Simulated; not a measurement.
# SiGe(111) (F-43m bulk, slab 7 Å thick) with one C in place of Si in a 2 × 2 cell: what a tunnelling microscope would see

The task: relax SiGe(111) (F-43m bulk, slab 7 Å thick) with one C in place of Si in a 2 × 2 cell and compute the vacuum tail of its states by energy, as an STM tip samples it.

Program: an electronic-structure code. Level of theory: DFT PBEsol, scalar-relativistic, plane waves, PAW. These are calculated values, not measurements.

## 1. The starting structure

The structure is trigonal, space group P3m1 (No. 156). Conventional cell: a = 7.839 Å, b = 7.839 Å, c = 27.200 Å, α = 90.00°, β = 90.00°, γ = 120.00°. Ge (site symmetry m) is surrounded by 3 Si at 2.40 Å. Ge (site symmetry 3m) is surrounded by 3 Si at 2.40 Å. Si (site symmetry m) has 4 Ge at 2.40 Å as nearest neighbours. Si (site symmetry 3m) has 4 Ge at 2.40 Å as nearest neighbours. Ge (site symmetry m) has 4 Si at 2.40 Å as nearest neighbours. Ge (site symmetry 3m) has 4 Si at 2.40 Å as nearest neighbours. Only part of the 12 independent sites is listed.

As a file:

```xyz
24
Lattice="7.8389 0.0000 0.0000 -3.9194 6.7887 0.0000 0.0000 0.0000 27.2005" Properties=species:S:1:pos:R:3 pbc="T T T"
Ge    0.0000    0.0000   10.0000
Ge   -1.9597    3.3943   10.0000
Ge    3.9194    0.0000   10.0000
Ge    1.9597    3.3943   10.0000
Si    0.0000    2.2629   10.8001
Si   -1.9597    5.6572   10.8001
Si    3.9194    2.2629   10.8001
Si    1.9597    5.6572   10.8001
Ge    0.0000    2.2629   13.2002
Ge   -1.9597    5.6572   13.2002
Ge    3.9194    2.2629   13.2002
Ge    1.9597    5.6572   13.2002
Si    1.9597    1.1314   14.0003
Si    0.0000    4.5258   14.0003
Si    5.8792    1.1314   14.0003
Si    3.9194    4.5258   14.0003
Ge    1.9597    1.1314   16.4004
Ge    0.0000    4.5258   16.4004
Ge    5.8792    1.1314   16.4004
Ge    3.9194    4.5258   16.4004
Si    0.0000    0.0000   17.2005
Si   -1.9597    3.3943   17.2005
Si    3.9194    0.0000   17.2005
C     1.9597    3.3943   17.2005
```

Slab cut from the bulk at the bulk's listed lattice constants, lower half held.

## 2. Relaxing the atoms

input.yaml reads:

```yaml
crystal:
  lattice:
    - [7.83887874, 0.0, 0.0]
    - [-3.91943938, 6.78866814, 0.0]
    - [0.0, 0.0, 27.2004697863]
  atoms:
    - { symbol: Ge, position: [0.0, 0.0, 0.3676407091] }
    - { symbol: Ge, position: [0.0, 0.5, 0.3676407091] }
    - { symbol: Ge, position: [0.5, 0.0, 0.3676407091] }
    - { symbol: Ge, position: [0.5, 0.5, 0.3676407091] }
    - { symbol: Si, position: [0.166666665, 0.333333335, 0.3970538838] }
    - { symbol: Si, position: [0.166666665, 0.833333335, 0.3970538838] }
    - { symbol: Si, position: [0.666666665, 0.333333335, 0.3970538838] }
    - { symbol: Si, position: [0.666666665, 0.833333335, 0.3970538838] }
    - { symbol: Ge, position: [0.166666665, 0.333333335, 0.485293408] }
    - { symbol: Ge, position: [0.166666665, 0.833333335, 0.485293408] }
    - { symbol: Ge, position: [0.666666665, 0.333333335, 0.485293408] }
    - { symbol: Ge, position: [0.666666665, 0.833333335, 0.485293408] }
    - { symbol: Si, position: [0.333333335, 0.166666665, 0.514706592] }
    - { symbol: Si, position: [0.333333335, 0.666666665, 0.514706592] }
    - { symbol: Si, position: [0.833333335, 0.166666665, 0.514706592] }
    - { symbol: Si, position: [0.833333335, 0.666666665, 0.514706592] }
    - { symbol: Ge, position: [0.333333335, 0.166666665, 0.6029461162] }
    - { symbol: Ge, position: [0.333333335, 0.666666665, 0.6029461162] }
    - { symbol: Ge, position: [0.833333335, 0.166666665, 0.6029461162] }
    - { symbol: Ge, position: [0.833333335, 0.666666665, 0.6029461162] }
    - { symbol: Si, position: [0.0, 0.0, 0.6323592909] }
    - { symbol: Si, position: [0.0, 0.5, 0.6323592909] }
    - { symbol: Si, position: [0.5, 0.0, 0.6323592909] }
    - { symbol: C, position: [0.5, 0.5, 0.6323592909] }
basis:
  ecutwfc: 420.0
  fft_grid_basis: typed
kpoints:
  mp_grid: { grid: [6, 6, 1] }
hamiltonian:
  xc: pbesol
  pseudopotentials: { kind: paw }
scf:
  occupations: { method: gaussian, width: 0.1 }
output:
  forces: true
  eigenvalues: true
efield:
  axis: 3
  dipole_correction: true
  ramp_width: 0.04
relax:
  adjacent_minimum: "off"
  f_tol: 0.04
  max_steps: 40
  constraints: [{ sites: [0, 1, 2, 3, 4, 5, 6, 7, 8, 9, 10, 11] }]
```

The run is started by

```
dft run input.yaml --threads 4 --pin off --max-ram 8847MiB --backend cpu --events-out ev --progress --plain --runs-dir out
```

Output:

```text
Warning: RAYON_NUM_THREADS=4 ignored (pool sized by the plan → 4); use --threads N
Engine: dft, aarch64-unknown-linux-gnu
Pseudopotentials: kind: paw
Pseudopotential: Ge, paw, valence charge 14, recommended cutoff 420 eV (normal), Ge.paw
Pseudopotential: Si, paw, valence charge 4, recommended cutoff 420 eV (normal), Si.paw
Pseudopotential: C, paw, valence charge 4, recommended cutoff 420 eV (normal), C.paw
Functional definition: PBEsol
  exchange = pbesol_x
  correlation = pbesol_c
Crystal: 24 atoms, lattice volume = 1447.488 Å³
Basis set: ecut = 420 eV, 28189 PW (Γ), exchange–correlation on 108×108×384 points (8 copies of the dense FFT grid, shifted against one another)
Bands: 132, of which v1, the nominal top of the filled ones, is band 108 counted from 1 (107 counted from 0)
Symmetry: 6 space group operations
Space group: P3m1 (ITA 156), of the structure as read, at distance tolerance 1.1e-4 Å
k-points: 7 of 36 (time reversal used)
Non-local potential: Ge, projectors of the file, l = 0: 2, l = 1: 2, l = 2: 3, l = 3: 1
Non-local potential: Si, projectors of the file, l = 0: 2, l = 1: 2, l = 2: 2
Non-local potential: C, projectors of the file, l = 0: 2, l = 1: 2, l = 2: 1
PAW form: soft (Blöchl's): semilocal exchange-correlation on the pseudo side does not see the compensation charge
PAW frozen core: Ge, regenerated for the run's functional, and the local potential with it (the file was generated under x = pbe(κ = 0.804, μ = 0.2195149727645171), c = pbe(β = 0.06672455060314922))
PAW frozen core: Si, regenerated for the run's functional, and the local potential with it (the file was generated under x = pbe(κ = 0.804, μ = 0.2195149727645171), c = pbe(β = 0.06672455060314922))
PAW frozen core: C, regenerated for the run's functional, and the local potential with it (the file was generated under x = pbe(κ = 0.804, μ = 0.2195149727645171), c = pbe(β = 0.06672455060314922))
PAW one-centre angular grid: Ge, 590 points (default); XC on 64 Gauss nodes
PAW one-centre angular grid: Si, 110 points (default); XC on 64 Gauss nodes
PAW one-centre angular grid: C, 110 points (default); XC on 64 Gauss nodes
Initial density: superposition of atomic densities (neutral atoms: chi_scale 0, normalization atom), corrected by the library's trained network
Initial wavefunctions: pseudopotential atomic-orbital guess
Functional: x = pbesol(κ = 0.804, μ = 0.12345679012345678), c = pbesol(β = 0.046)
SCF iter   1: F=—  HF=-58111.740403 eV  |F-HF|=—  |Δ(HF+E_count)|=         —  Δρ=3.26e-3  dr2=9.27e-1  ethr=1.77e-3  p=-0.121 e·Å  D=-1.51e-2 V/Å  ΔV_dip=0.41 eV  dr2_dipole=3.40e-1  V_vac-E_F(+/−)=5.26/4.84 eV  ⟨swp⟩=8.9  Hψ=4243  notcnv=0  defer=9
efield: sawtooth ramp at fractional position 0.9800 (placed from the atoms, in the widest stretch of the axis that holds none; the zero of the levels goes with the place), width 0.0400; the density the first Hamiltonian is built on has a dipole p = -0.121 e·Å; the dipole correction subtracts the counter field D = -1.51e-2 V/Å, which shifts the + side's vacuum level by +0.41 eV against the − side's; the planar-averaged density in the ramp window peaks in size at 2.8e-6 e/Å³
preconditioner: auto → LDOS  [metal: Δε(μ)=0.027 eV  Ē_g=7.466 eV  σ=0.100 eV  W_gap=0.15  n_scr=214 (ndim 8)  ℏωp=9.6 eV  f_vac=0.601  D(μ)=13.56/eV (n_scr^D=52)  β→1.0]
SCF iter   2: F=—  HF=-58111.668741 eV  |F-HF|=—  |Δ(HF+E_count)|=   7.17e-2  Δρ=1.40e-3  dr2=1.99e-1  ethr=4.29e-4  p=-0.066 e·Å  D=-8.25e-3 V/Å  ΔV_dip=0.22 eV  dr2_dipole=5.72e-2  V_vac-E_F(+/−)=5.08/4.86 eV  ⟨swp⟩=2.9  Hψ=1405  notcnv=0  defer=92
SCF iter   3: F=—  HF=-58111.655982 eV  |F-HF|=—  |Δ(HF+E_count)|=   1.28e-2  Δρ=4.91e-4  dr2=1.14e-2  ethr=9.22e-5  p=-0.072 e·Å  D=-8.94e-3 V/Å  ΔV_dip=0.24 eV  dr2_dipole=1.99e-3  V_vac-E_F(+/−)=5.09/4.84 eV  ⟨swp⟩=2.1  Hψ=1009  notcnv=0  defer=92
SCF iter   4: F=—  HF=-58111.655635 eV  |F-HF|=—  |Δ(HF+E_count)|=   3.46e-4  Δρ=1.86e-4  dr2=2.10e-3  ethr=5.30e-6  p=-0.065 e·Å  D=-8.17e-3 V/Å  ΔV_dip=0.22 eV  dr2_dipole=3.10e-5  V_vac-E_F(+/−)=5.06/4.84 eV  ⟨swp⟩=2.0  Hψ=1372  notcnv=0  defer=39
SCF iter   5: F=—  HF=-58111.655384 eV  |F-HF|=—  |Δ(HF+E_count)|=   2.51e-4  Δρ=8.44e-5  dr2=3.34e-4  ethr=9.71e-7  p=-0.063 e·Å  D=-7.87e-3 V/Å  ΔV_dip=0.21 eV  dr2_dipole=5.04e-5  V_vac-E_F(+/−)=5.05/4.84 eV  ⟨swp⟩=2.0  Hψ=1314  notcnv=0  defer=30
SCF iter   6: F=—  HF=-58111.655342 eV  |F-HF|=—  |Δ(HF+E_count)|=   4.17e-5  Δρ=2.63e-5  dr2=5.42e-5  ethr=1.55e-7  p=-0.062 e·Å  D=-7.74e-3 V/Å  ΔV_dip=0.21 eV  dr2_dipole=1.39e-5  V_vac-E_F(+/−)=5.05/4.84 eV  ⟨swp⟩=2.0  Hψ=1315  notcnv=0  defer=27
SCF iter   7: F=-58111.655337 eV  HF=-58111.655348 eV  |F-HF|=1.06e-5  |Δ(HF+E_count)|=   5.76e-6  Δρ=1.07e-5  dr2=1.04e-5  ethr=1.85e-8  p=-0.062 e·Å  D=-7.73e-3 V/Å  ΔV_dip=0.21 eV  dr2_dipole=2.58e-6  V_vac-E_F(+/−)=5.05/4.84 eV  ⟨swp⟩=13.9  Hψ=4416  notcnv=0
SCF 1 converged in 7 iterations: F = -58111.655337 eV  dr2 = 1.04e-5
relax step   1: F+E_penalty+E_count = -58111.65533727 eV  Δ(F+E_penalty+E_count) = +0.000e0 eV  max|allowed force component| = 2.113e0 eV/Å  Δτ_max = 0.0000 Å  (7 SCF iters, dr2 threshold 4.00e-5 eV, accepted)
[... 13 lines left out ...]
relax step   2: F+E_penalty+E_count = -58112.77987648 eV  Δ(F+E_penalty+E_count) = -1.125e0 eV  max|allowed force component| = 1.457e0 eV/Å  Δτ_max = 0.1985 Å  (7 SCF iters, dr2 threshold 1.00e-4 eV, accepted)
[... 11 lines left out ...]
relax step   3: F+E_penalty+E_count = -58113.33644167 eV  Δ(F+E_penalty+E_count) = -5.566e-1 eV  max|allowed force component| = 3.236e-1 eV/Å  Δτ_max = 0.1998 Å  (7 SCF iters, dr2 threshold 1.00e-4 eV, accepted)
[... 11 lines left out ...]
relax step   4: F+E_penalty+E_count = -58113.37875669 eV  Δ(F+E_penalty+E_count) = -4.232e-2 eV  max|allowed force component| = 2.027e-1 eV/Å  Δτ_max = 0.1001 Å  (7 SCF iters, dr2 threshold 6.55e-6 eV, accepted)
[... 9 lines left out ...]
relax step   5: F+E_penalty+E_count = -58113.38974645 eV  Δ(F+E_penalty+E_count) = -1.099e-2 eV  max|allowed force component| = 6.572e-2 eV/Å  Δτ_max = 0.0503 Å  (6 SCF iters, dr2 threshold 2.57e-6 eV, accepted)
[... 10 lines left out ...]
relax step   6: F+E_penalty+E_count = -58113.39300370 eV  Δ(F+E_penalty+E_count) = -3.257e-3 eV  max|allowed force component| = 2.583e-2 eV/Å  Δτ_max = 0.0310 Å  (7 SCF iters, accepted)
SCF converged after 7 iterations
Free energy (F): -58113.393004 eV
Harris-Foulkes:  -58113.393004 eV  (|F-HF|=2.69e-8)
Internal energy: -58113.309803 eV  (E = F + TS)
E sigma→0 (E₀):  -58113.351403 eV
Entropy (-TS):   -0.083201 eV (-3.467 meV/atom)
Fermi energy:    -0.644241 eV
Dipole field:    D = 0.007958 V/Å  (p = 0.063662 e·Å, saw-weighted, corrected)
Work function:   Φ+ = 4.6912 eV   Φ− = 4.9076 eV
Levels:          The Fermi level and band energies are counted from a zero that moves with the ramp; work functions are not
--- Per-component energies (eV) ---
  E_band       = -3523.905777
  E_kinetic    = 1844.502665
  E_local      = -189377.253594  (includes V_loc(G=0)·N_el)
  E_nonlocal   = 5351.069455
  E_hartree    = 91886.767291
  E_xc         = -1535.358066
  E_vxc        = -1332.904870  (∫ρ·V_xc dr)
  E_paw        = -29325.612028  (= ΣΔE_a)
  E_vpaw       = -3783.227121  (= ΣTr[D̂ρ^β])
  E_aug_tail   = 0.003550  (compensation charges beyond the density's cutoff)
  E_efield     = 0.000253  (sawtooth field / dipole correction)
  E_vefield    = 0.390595  (∫n·V_field dr)
  E_ewald      = 63031.187168
  E_core_change = 11.383502  (= ΣΔE_core)
  E_smearing   = -0.083201  (= −TS)
  E_closure    = 0.000000  (closes the sum)
  Σ components = -58113.393004   (vs F -58113.393004, Δ=0.00e0)
--- Forces (eV/Å), atoms counted from 1 ---
  atom   1  Ge    -0.02453437     0.01416492     0.21685346
  atom   2  Ge     0.00000000    -0.02832985     0.21685346
  atom   3  Ge     0.02453437     0.01416492     0.21685346
  atom   4  Ge     0.00000000    -0.00000000     0.28050188
  atom   5  Si    -0.01489561    -0.00859999    -0.58391729
  atom   6  Si     0.00000000     0.00000000    -0.49746635
  atom   7  Si     0.01489561    -0.00859999    -0.58391729
  atom   8  Si    -0.00000000     0.01719997    -0.58391729
  atom   9  Ge     0.05013912     0.02894784     0.27509822
  atom  10  Ge    -0.00000000    -0.00000000     0.47044951
  atom  11  Ge    -0.05013912     0.02894784     0.27509822
  atom  12  Ge     0.00000000    -0.05789567     0.27509822
  atom  13  Si     0.00000000    -0.00336959     0.00207719
  atom  14  Si    -0.00291815     0.00168480     0.00207719
  atom  15  Si     0.00000000     0.00000000    -0.00670823
  atom  16  Si     0.00291815     0.00168480     0.00207719
  atom  17  Ge     0.00000000    -0.01811656    -0.00109876
  atom  18  Ge    -0.01568940     0.00905828    -0.00109876
  atom  19  Ge     0.00000000    -0.00000000     0.02582554
  atom  20  Ge     0.01568940     0.00905828    -0.00109876
  atom  21  Si    -0.01799919     0.01039184     0.00664434
  atom  22  Si     0.00000000    -0.02078367     0.00664434
  atom  23  Si     0.01799919     0.01039184     0.00664434
  atom  24  C      0.00000000     0.00000000    -0.01948707
  max |Σ_I F_I| component: 8.68e-5 eV/Å
--- Band table (eV; the first three rows and the last of 7) ---
  k-point 0: bands = ["-25.2642", "-25.2570", "-25.2570", "-25.2448", "-25.2448", "-25.2413", "-25.2395", "-25.2175", "-25.2175", "-25.2004", "-25.2004", "-25.2002", "-25.1923", "-25.1923", "-25.1904", "-24.8645", "-24.8597", "-24.8596", "-24.8596", "-24.8458", "-24.8442", "-24.8442", "-24.8392", "-24.8392", "-24.8386", "-24.8367", "-24.8364", "-24.8364", "-24.8196", "-24.8196", "-24.8180", "-24.8180", "-24.8146", "-24.8131", "-24.8131", "-24.8081", "-24.8081", "-24.8056", "-24.7913", "-24.7913", "-24.6309", "-24.6167", "-24.6167", "-24.5805", "-24.5769", "-24.5769", "-24.5674", "-24.5674", "-24.5674", "-24.5649", "-24.5647", "-24.5647", "-24.5626", "-24.5626", "-24.5231", "-24.5207", "-24.5207", "-24.5163", "-24.5163", "-24.5118", "-13.0883", "-12.2414", "-11.2120", "-10.7750", "-10.5370", "-10.5370", "-10.3116", "-9.9828", "-9.9828", "-9.3197", "-9.1119", "-9.1119", "-8.5194", "-7.9907", "-7.9907", "-7.6565", "-7.6565", "-7.4981", "-7.3263", "-7.2947", "-7.2947", "-6.5735", "-4.2919", "-3.8711", "-3.8711", "-3.5970", "-3.5970", "-3.5716", "-3.3862", "-3.2354", "-3.2354", "-3.1794", "-2.9052", "-2.9052", "-2.5143", "-2.0668", "-2.0668", "-1.9263", "-1.6327", "-1.6327", "-1.5970", "-1.2921", "-1.2542", "-1.2542", "-1.1524", "-1.1524", "-1.0140", "-0.6048", "-0.6048", "-0.4261", "-0.4261", "-0.3238", "0.2212", "0.2212", "0.5406", "0.6329", "0.8324", "0.9908", "0.9908", "1.2834", "1.5102", "1.6195", "1.6260", "1.6260", "1.8836", "1.8836", "1.9137", "2.5257", "2.5257", "3.0543", "3.0543", "3.1967"]
[... 3 lines left out ...]
--- Relaxed structure (6 steps of the walk, 6 accepted, 0 SCFs on fresh bases) ---
  F+E_penalty+E_count = -58113.39300370 eV   max|allowed force component| = 2.583e-2 eV/Å
  atoms:
    - { symbol: Ge, position: [0.0, 0.0, 0.3676407091] }
    - { symbol: Ge, position: [0.0, 0.5000000000000001, 0.3676407091] }
    - { symbol: Ge, position: [0.5000000000000001, 5.169878828456423e-26, 0.3676407091] }
    - { symbol: Ge, position: [0.5, 0.5, 0.3676407091] }
    - { symbol: Si, position: [0.16666666666666666, 0.3333333333333333, 0.3970538838] }
    - { symbol: Si, position: [0.16666666666666669, 0.8333333333333335, 0.3970538838] }
    - { symbol: Si, position: [0.6666666666666667, 0.33333333333333326, 0.3970538838] }
    - { symbol: Si, position: [0.6666666666666667, 0.8333333333333334, 0.3970538838] }
    - { symbol: Ge, position: [0.16666666666666666, 0.3333333333333333, 0.4852934079999999] }
    - { symbol: Ge, position: [0.16666666666666669, 0.8333333333333335, 0.4852934079999999] }
    - { symbol: Ge, position: [0.6666666666666667, 0.33333333333333326, 0.4852934079999999] }
    - { symbol: Ge, position: [0.6666666666666667, 0.8333333333333334, 0.4852934079999999] }
    - { symbol: Si, position: [0.33321914932590846, 0.16643829865181686, 0.5145216420433275] }
    - { symbol: Si, position: [0.33321914932590846, 0.6667808506740915, 0.5145216420433275] }
    - { symbol: Si, position: [0.8333333333333334, 0.16666666666666666, 0.5137735018168564] }
    - { symbol: Si, position: [0.8335617013481833, 0.6667808506740917, 0.5145216420433275] }
    - { symbol: Ge, position: [0.3547740040609298, 0.20954800812185959, 0.6049929309293842] }
    - { symbol: Ge, position: [0.35477400406092985, 0.6452259959390703, 0.6049929309293842] }
    - { symbol: Ge, position: [0.8333333333333334, 0.16666666666666666, 0.6039842755388803] }
    - { symbol: Ge, position: [0.7904519918781405, 0.6452259959390703, 0.6049929309293842] }
    - { symbol: Si, position: [0.0012355660813589183, -0.0012355660813589174, 0.6274228060355035] }
    - { symbol: Si, position: [0.0012355660813588853, 0.5024711321627179, 0.6274228060355035] }
    - { symbol: Si, position: [0.49752886783728223, -0.0012355660813589179, 0.6274228060355035] }
    - { symbol: C, position: [0.5, 0.5, 0.614224611826137] }
```

Wall time 4.5 min (4 threads of Arm Neoverse V2, shared host); peak memory 3.9 GiB.

Step by step:

| step | energy from step 1 (eV/cell) | largest force component (eV/Å) |
| --- | --- | --- |
| 1 | 0.0000 | 2.1132 |
| 2 | -1.1245 | 1.4570 |
| 3 | -1.6811 | 0.3236 |
| 4 | -1.7234 | 0.2027 |
| 5 | -1.7344 | 0.0657 |
| 6 | -1.7377 | 0.0258 |

Step 1 is the start.

The cell repeats along c, and a dipole correction in the vacuum removes the field between the copies.

Atoms 1, 2, 3, 4, 5, 6, 7, 8, 9, 10, 11, 12 (counted from 1; the input counts from 0) are held at their places.

Read from this run: work function 4.69 eV (top face), 4.91 eV (bottom face); dipole along +c 0.064 e·Å per cell.

(Continued in part 2 of 2.)
